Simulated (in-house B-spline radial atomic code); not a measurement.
**Rf⁶⁵⁺: binding energies from hole states**

Aim: binding energies of the shells of Rf⁶⁵⁺, from runs with electrons taken out, set against the orbital energies of the parent.

Method: Dirac-Hartree-Fock, average of configuration, Fermi nucleus, basis-set limit. Code: in-house B-spline radial atomic code version 1.

### Step 1. What is computed

* element: rutherfordium (Z = 104)
* charge: +65
* electrons: 39
* configuration: [Kr] 4d3
* Hamiltonian: Dirac-Coulomb
* nucleus: Fermi, rms radius 5.953 fm

The outer shells:

[Kr] 4d3
```
[Kr] core
4d [↑ ][↑ ][↑ ][  ][  ]
```

The boxes draw the filling by Hund's rule, which heavy ions in jj coupling don't follow; these runs average over all states of the configuration.

Settings of the run:

```ini
Z = 104
electrons = 39.0
configuration = [Kr] 4d3
hamiltonian = dirac
method = hf
spin_polarised = False
nucleus = fermi
rms_radius = 5.953235317554127
mass_number = 267
atomic_mass = 267.121787
speed_of_light = 137.035999084
```

The reference is known from an earlier run: -35100.332938 hartree in all. Up to eight levels, counted from the top:

```csv
orbital,occupation,energy (eV),<r> (bohr)
3p3/2,4,-9885.94,0.1317
3d3/2,4,-9224.40,0.1128
3d5/2,6,-8892.97,0.1185
4s1/2,2,-5684.53,0.2426
4p1/2,2,-5471.68,0.2373
4p3/2,4,-4873.58,0.2666
4d3/2,1.2,-4585.57,0.2533
4d5/2,1.8,-4472.90,0.2610
```

### Step 2. The 1s hole

The settings differ from step 1 so:

```diff
@@ -1,4 +1,4 @@
 Z = 104
-electrons = 39.0
-configuration = [Kr] 4d3
+electrons = 38.0
+configuration = 1s1 2s2 2p6 3s2 3p6 3d10 4s2 4p6 4d3
 hamiltonian = dirac
```

Results of the run (chosen fields of its result record, rounded):

```text
{
  "status": "converged",
  "iterations": 8,
  "energy [hartree]": {"total": -29147.4262062, "kinetic": 38689.4555439, "nuclear": -72894.595007, "coulomb": 5383.79495718, "exact_exchange": -326.081700184},
  "breit [hartree]": {"gaunt": 33.0258, "retardation": -4.214491, "frequency_dependence": -1.001149},
  "qed [hartree]": {"self_energy": 38.11047, "uehling": -11.38767, "wichmann_kroll": 0.6837015},
  "recoil [hartree]": 0.03729549,
  "total_with_corrections [hartree]": -29092.1722479,
  "orbitals [hartree, bohr; first row names the columns]": [
    ["name", "occ", "eps", "<r>"],
    ["1s1/2", 1.0, -6036.7003, 0.011226],
    ["2s1/2", 2.0, -1318.069, 0.045803],
    ["2p1/2", 2.0, -1289.2654, 0.03614],
    ["2p3/2", 4.0, -1014.6423, 0.048096],
    ["3s1/2", 2.0, -455.28424, 0.1187],
    ["3p1/2", 2.0, -440.5492, 0.11011],
    ["3p3/2", 4.0, -372.62991, 0.13015],
    ["3d3/2", 4.0, -348.29271, 0.11136],
    ["3d5/2", 6.0, -335.54484, 0.11708],
    ["4s1/2", 2.0, -214.30719, 0.23985],
    ["4p1/2", 2.0, -206.94007, 0.23394],
    ["4p3/2", 4.0, -184.05642, 0.26324],
    ["4d3/2", 1.2, -173.41791, 0.24981],
    ["4d5/2", 1.8, -169.07029, 0.25756]
  ],
  "sum_r [bohr^k]": {"-1": 701.1758, "1": 5.257568, "2": 1.10541},
  "energy_minus_base [hartree]": 5952.90673,
  "energy_minus_base_with_corrections [hartree]": 5910.69845
}
```

Run time: 0.32 s. Hardware: 1 thread, shared host.

energy_minus_base is the energy less that of the reference run.

### Step 3. The 2s hole

The settings differ from step 2 so:

```diff
@@ -2,3 +2,3 @@
 electrons = 38.0
-configuration = 1s1 2s2 2p6 3s2 3p6 3d10 4s2 4p6 4d3
+configuration = 1s2 2s1 2p6 3s2 3p6 3d10 4s2 4p6 4d3
 hamiltonian = dirac
```

Result record:

```text
{
  "status": "converged",
  "iterations": 8,
  "energy [hartree]": {"total": -33807.8811787, "kinetic": 45441.5523734, "nuclear": -84446.3807545, "coulomb": 5579.94156346, "exact_exchange": -382.994361054},
  "breit [hartree]": {"gaunt": 59.45209, "retardation": -5.983017, "frequency_dependence": -1.889461},
  "qed [hartree]": {"self_energy": 55.44177, "uehling": -17.0219, "wichmann_kroll": 1.028},
  "recoil [hartree]": 0.03844079,
  "total_with_corrections [hartree]": -33716.8152484,
  "orbitals [hartree, bohr; first row names the columns]": [
    ["name", "occ", "eps", "<r>"],
    ["1s1/2", 2.0, -5980.0867, 0.011244],
    ["2s1/2", 1.0, -1311.1796, 0.04617],
    ["2p1/2", 2.0, -1275.0214, 0.036491],
    ["2p3/2", 4.0, -1007.5821, 0.048372],
    ["3s1/2", 2.0, -453.35429, 0.11908],
    ["3p1/2", 2.0, -438.06645, 0.11072],
    ["3p3/2", 4.0, -371.42965, 0.13057],
    ["3d3/2", 4.0, -347.98669, 0.11157],
    ["3d5/2", 6.0, -335.36882, 0.11724],
    ["4s1/2", 2.0, -213.7034, 0.24049],
    ["4p1/2", 2.0, -206.16023, 0.23484],
    ["4p3/2", 4.0, -183.65671, 0.26383],
    ["4d3/2", 1.2, -173.29303, 0.25007],
    ["4d5/2", 1.8, -168.9912, 0.25774]
  ],
  "sum_r [bohr^k]": {"-1": 812.3785, "1": 5.236721, "2": 1.10816},
  "energy_minus_base [hartree]": 1292.45176,
  "energy_minus_base_with_corrections [hartree]": 1286.05545
}
```

Wall time 0.31 s (1 thread, shared host).

### Step 4. The 2p1/2 hole

In configurations, a minus sign after the shell means j = l − 1/2 and a plus sign j = l + 1/2; the count of electrons follows.

The settings differ from step 3 so:

```diff
@@ -2,3 +2,3 @@
 electrons = 38.0
-configuration = 1s2 2s1 2p6 3s2 3p6 3d10 4s2 4p6 4d3
+configuration = 1s2 2s2 2p-1 2p+4 3s2 3p6 3d10 4s2 4p6 4d3
 hamiltonian = dirac
```

Result record:

```text
{
  "status": "converged",
  "iterations": 8,
  "energy [hartree]": {"total": -33844.3709389, "kinetic": 45493.5606772, "nuclear": -84499.057858, "coulomb": 5545.38935637, "exact_exchange": -384.263114538},
  "breit [hartree]": {"gaunt": 56.86489, "retardation": -5.795684, "frequency_dependence": -1.876527},
  "qed [hartree]": {"self_energy": 58.62876, "uehling": -18.00284, "wichmann_kroll": 1.078232},
  "recoil [hartree]": 0.04287998,
  "total_with_corrections [hartree]": -33753.431224,
  "orbitals [hartree, bohr; first row names the columns]": [
    ["name", "occ", "eps", "<r>"],
    ["1s1/2", 2.0, -5987.4398, 0.011234],
    ["2s1/2", 2.0, -1311.2753, 0.046016],
    ["2p1/2", 1.0, -1279.9117, 0.036604],
    ["2p3/2", 4.0, -1010.4917, 0.048289],
    ["3s1/2", 2.0, -454.02406, 0.11901],
    ["3p1/2", 2.0, -437.99842, 0.1106],
    ["3p3/2", 4.0, -371.82601, 0.13044],
    ["3d3/2", 4.0, -347.94666, 0.11157],
    ["3d5/2", 6.0, -335.54848, 0.11714],
    ["4s1/2", 2.0, -213.8996, 0.24031],
    ["4p1/2", 2.0, -206.16128, 0.2348],
    ["4p3/2", 4.0, -183.78519, 0.26365],
    ["4d3/2", 1.2, -173.28812, 0.25006],
    ["4d5/2", 1.8, -169.05642, 0.25762]
  ],
  "sum_r [bohr^k]": {"-1": 812.9122, "1": 5.242934, "2": 1.107765},
  "energy_minus_base [hartree]": 1255.962,
  "energy_minus_base_with_corrections [hartree]": 1249.43947
}
```

It took 0.31 s on 1 thread, shared host.

### Step 5. The 2p3/2 hole

The settings differ from step 4 so:

```diff
@@ -2,3 +2,3 @@
 electrons = 38.0
-configuration = 1s2 2s2 2p-1 2p+4 3s2 3p6 3d10 4s2 4p6 4d3
+configuration = 1s2 2s2 2p-2 2p+3 3s2 3p6 3d10 4s2 4p6 4d3
 hamiltonian = dirac
```

Result record:

```text
{
  "status": "converged",
  "iterations": 8,
  "energy [hartree]": {"total": -34108.9503167, "kinetic": 46606.4909141, "nuclear": -85917.4098457, "coulomb": 5592.13819472, "exact_exchange": -390.169579819},
  "breit [hartree]": {"gaunt": 59.60863, "retardation": -5.776727, "frequency_dependence": -1.447025},
  "qed [hartree]": {"self_energy": 58.88579, "uehling": -18.26703, "wichmann_kroll": 1.097327},
  "recoil [hartree]": 0.04108573,
  "total_with_corrections [hartree]": -34014.8082629,
  "orbitals [hartree, bohr; first row names the columns]": [
    ["name", "occ", "eps", "<r>"],
    ["1s1/2", 2.0, -5977.8152, 0.011241],
    ["2s1/2", 2.0, -1308.7165, 0.046073],
    ["2p1/2", 2.0, -1275.3604, 0.036513],
    ["2p3/2", 3.0, -1008.5441, 0.048553],
    ["3s1/2", 2.0, -453.56911, 0.11913],
    ["3p1/2", 2.0, -437.98245, 0.11074],
    ["3p3/2", 4.0, -371.23872, 0.13049],
    ["3d3/2", 4.0, -348.00823, 0.11156],
    ["3d5/2", 6.0, -335.20521, 0.11731],
    ["4s1/2", 2.0, -213.75631, 0.24046],
    ["4p1/2", 2.0, -206.13289, 0.23487],
    ["4p3/2", 4.0, -183.60013, 0.26389],
    ["4d3/2", 1.2, -173.30152, 0.25006],
    ["4d5/2", 1.8, -168.94557, 0.25782]
  ],
  "sum_r [bohr^k]": {"-1": 826.5547, "1": 5.235467, "2": 1.108306},
  "energy_minus_base [hartree]": 991.382621,
  "energy_minus_base_with_corrections [hartree]": 988.062434
}
```

Wall time 0.32 s (1 thread, shared host).

### Step 6. The 3s hole

The settings differ from step 5 so:

```diff
@@ -2,3 +2,3 @@
 electrons = 38.0
-configuration = 1s2 2s2 2p-2 2p+3 3s2 3p6 3d10 4s2 4p6 4d3
+configuration = 1s2 2s2 2p6 3s1 3p6 3d10 4s2 4p6 4d3
 hamiltonian = dirac
```

Result record:

```text
{
  "status": "converged",
  "iterations": 8,
  "energy [hartree]": {"total": -34655.634798, "kinetic": 46937.0470043, "nuclear": -86913.363781, "coulomb": 5722.51827824, "exact_exchange": -401.836299539},
  "breit [hartree]": {"gaunt": 62.5946, "retardation": -6.285077, "frequency_dependence": -1.841919},
  "qed [hartree]": {"self_energy": 58.32704, "uehling": -17.93755, "wichmann_kroll": 1.079521},
  "recoil [hartree]": 0.03967611,
  "total_with_corrections [hartree]": -34559.6585105,
  "orbitals [hartree, bohr; first row names the columns]": [
    ["name", "occ", "eps", "<r>"],
    ["1s1/2", 2.0, -5965.9368, 0.011244],
    ["2s1/2", 2.0, -1301.8963, 0.046203],
    ["2p1/2", 2.0, -1266.3128, 0.036622],
    ["2p3/2", 4.0, -1000.9732, 0.048537],
    ["3s1/2", 1.0, -451.93231, 0.11981],
    ["3p1/2", 2.0, -435.0923, 0.11126],
    ["3p3/2", 4.0, -369.18067, 0.1312],
    ["3d3/2", 4.0, -345.7657, 0.11227],
    ["3d5/2", 6.0, -333.43999, 0.1179],
    ["4s1/2", 2.0, -213.09311, 0.24091],
    ["4p1/2", 2.0, -205.49059, 0.23559],
    ["4p3/2", 4.0, -183.109, 0.26457],
    ["4d3/2", 1.2, -172.75009, 0.25091],
    ["4d5/2", 1.8, -168.51261, 0.25852]
  ],
  "sum_r [bohr^k]": {"-1": 836.1226, "1": 5.183586, "2": 1.102113},
  "energy_minus_base [hartree]": 444.69814,
  "energy_minus_base_with_corrections [hartree]": 443.212186
}
```

Run time: 0.32 s. Hardware: 1 thread, shared host.

### Step 7. The 3p1/2 hole

The settings differ from step 6 so:

```diff
@@ -2,3 +2,3 @@
 electrons = 38.0
-configuration = 1s2 2s2 2p6 3s1 3p6 3d10 4s2 4p6 4d3
+configuration = 1s2 2s2 2p6 3s2 3p-1 3p+4 3d10 4s2 4p6 4d3
 hamiltonian = dirac
```

Result record:

```text
{
  "status": "converged",
  "iterations": 8,
  "energy [hartree]": {"total": -34671.965289, "kinetic": 46960.9423315, "nuclear": -86940.3169661, "coulomb": 5709.8920252, "exact_exchange": -402.48267964},
  "breit [hartree]": {"gaunt": 62.06503, "retardation": -6.252242, "frequency_dependence": -1.863374},
  "qed [hartree]": {"self_energy": 59.06643, "uehling": -18.17104, "wichmann_kroll": 1.091151},
  "recoil [hartree]": 0.04076333,
  "total_with_corrections [hartree]": -34575.9885694,
  "orbitals [hartree, bohr; first row names the columns]": [
    ["name", "occ", "eps", "<r>"],
    ["1s1/2", 2.0, -5967.4586, 0.011242],
    ["2s1/2", 2.0, -1302.8884, 0.046159],
    ["2p1/2", 2.0, -1266.556, 0.036651],
    ["2p3/2", 4.0, -1001.6632, 0.048526],
    ["3s1/2", 2.0, -451.37541, 0.11953],
    ["3p1/2", 1.0, -436.1541, 0.11154],
    ["3p3/2", 4.0, -369.80061, 0.13109],
    ["3d3/2", 4.0, -345.58729, 0.11222],
    ["3d5/2", 6.0, -333.79259, 0.11784],
    ["4s1/2", 2.0, -213.2681, 0.24097],
    ["4p1/2", 2.0, -205.3961, 0.23538],
    ["4p3/2", 4.0, -183.19652, 0.26448],
    ["4d3/2", 1.2, -172.78297, 0.25084],
    ["4d5/2", 1.8, -168.57288, 0.25843]
  ],
  "sum_r [bohr^k]": {"-1": 836.3884, "1": 5.189852, "2": 1.10322},
  "energy_minus_base [hartree]": 428.367649,
  "energy_minus_base_with_corrections [hartree]": 426.882127
}
```

Wall time 0.32 s (1 thread, shared host).

### Step 8. The 3p3/2 hole

The settings differ from step 7 so:

```diff
@@ -2,3 +2,3 @@
 electrons = 38.0
-configuration = 1s2 2s2 2p6 3s2 3p-1 3p+4 3d10 4s2 4p6 4d3
+configuration = 1s2 2s2 2p6 3s2 3p-2 3p+3 3d10 4s2 4p6 4d3
 hamiltonian = dirac
```

Result record:

```text
{
  "status": "converged",
  "iterations": 8,
  "energy [hartree]": {"total": -34737.269752, "kinetic": 47236.1781373, "nuclear": -87304.699685, "coulomb": 5736.33235398, "exact_exchange": -405.080558277},
  "breit [hartree]": {"gaunt": 62.66991, "retardation": -6.253005, "frequency_dependence": -1.736952},
  "qed [hartree]": {"self_energy": 59.13452, "uehling": -18.2452, "wichmann_kroll": 1.096405},
  "recoil [hartree]": 0.04016877,
  "total_with_corrections [hartree]": -34640.5639106,
  "orbitals [hartree, bohr; first row names the columns]": [
    ["name", "occ", "eps", "<r>"],
    ["1s1/2", 2.0, -5964.9627, 0.011244],
    ["2s1/2", 2.0, -1301.6453, 0.046177],
    ["2p1/2", 2.0, -1265.7855, 0.036624],
    ["2p3/2", 4.0, -1000.305, 0.048582],
    ["3s1/2", 2.0, -450.8553, 0.11958],
    ["3p1/2", 2.0, -435.18891, 0.1113],
    ["3p3/2", 3.0, -369.44145, 0.13158],
    ["3d3/2", 4.0, -345.51901, 0.11234],
    ["3d5/2", 6.0, -333.00113, 0.11795],
    ["4s1/2", 2.0, -213.12918, 0.24114],
    ["4p1/2", 2.0, -205.42314, 0.23567],
    ["4p3/2", 4.0, -183.00757, 0.26436],
    ["4d3/2", 1.2, -172.67641, 0.25102],
    ["4d5/2", 1.8, -168.42713, 0.25868]
  ],
  "sum_r [bohr^k]": {"-1": 839.8934, "1": 5.173881, "2": 1.099462},
  "energy_minus_base [hartree]": 363.063186,
  "energy_minus_base_with_corrections [hartree]": 362.306786
}
```

Run time: 0.32 s. Hardware: 1 thread, shared host.

### Step 9. Binding energies

| hole | ΔSCF (eV) | with Breit, QED, recoil (eV) | −ε of the parent (eV) | −ε less ΔSCF (eV) |
| --- | --- | --- | --- | --- |
| 1s | 161986.8 | 160838.3 | 162062.7 | 75.81 |
| 2s | 35169.4 | 34995.4 | 35199.3 | 29.91 |
| 2p1/2 | 34176.5 | 33999.0 | 34212.9 | 36.42 |
| 2p3/2 | 26976.9 | 26886.5 | 27004.8 | 27.89 |
| 3s | 12100.9 | 12060.4 | 12108.5 | 7.62 |
| 3p1/2 | 11656.5 | 11616.1 | 11665.4 | 8.88 |
| 3p3/2 | 9879.45 | 9858.87 | 9885.94 | 6.48 |

What this shows: Every ΔSCF value lies below −ε, since the other electrons relax into the hole: by 75.8 eV for 1s and 6.48 eV for 3p3/2. The difference of the 1s and 2p3/2 holes gives a Kα1 line at 133951.7 eV for this charge state (with Breit, QED and recoil). The spin-orbit splitting of the 2p hole is 7112.43 eV with those corrections. Values are for the free ion, measured from the vacuum level.
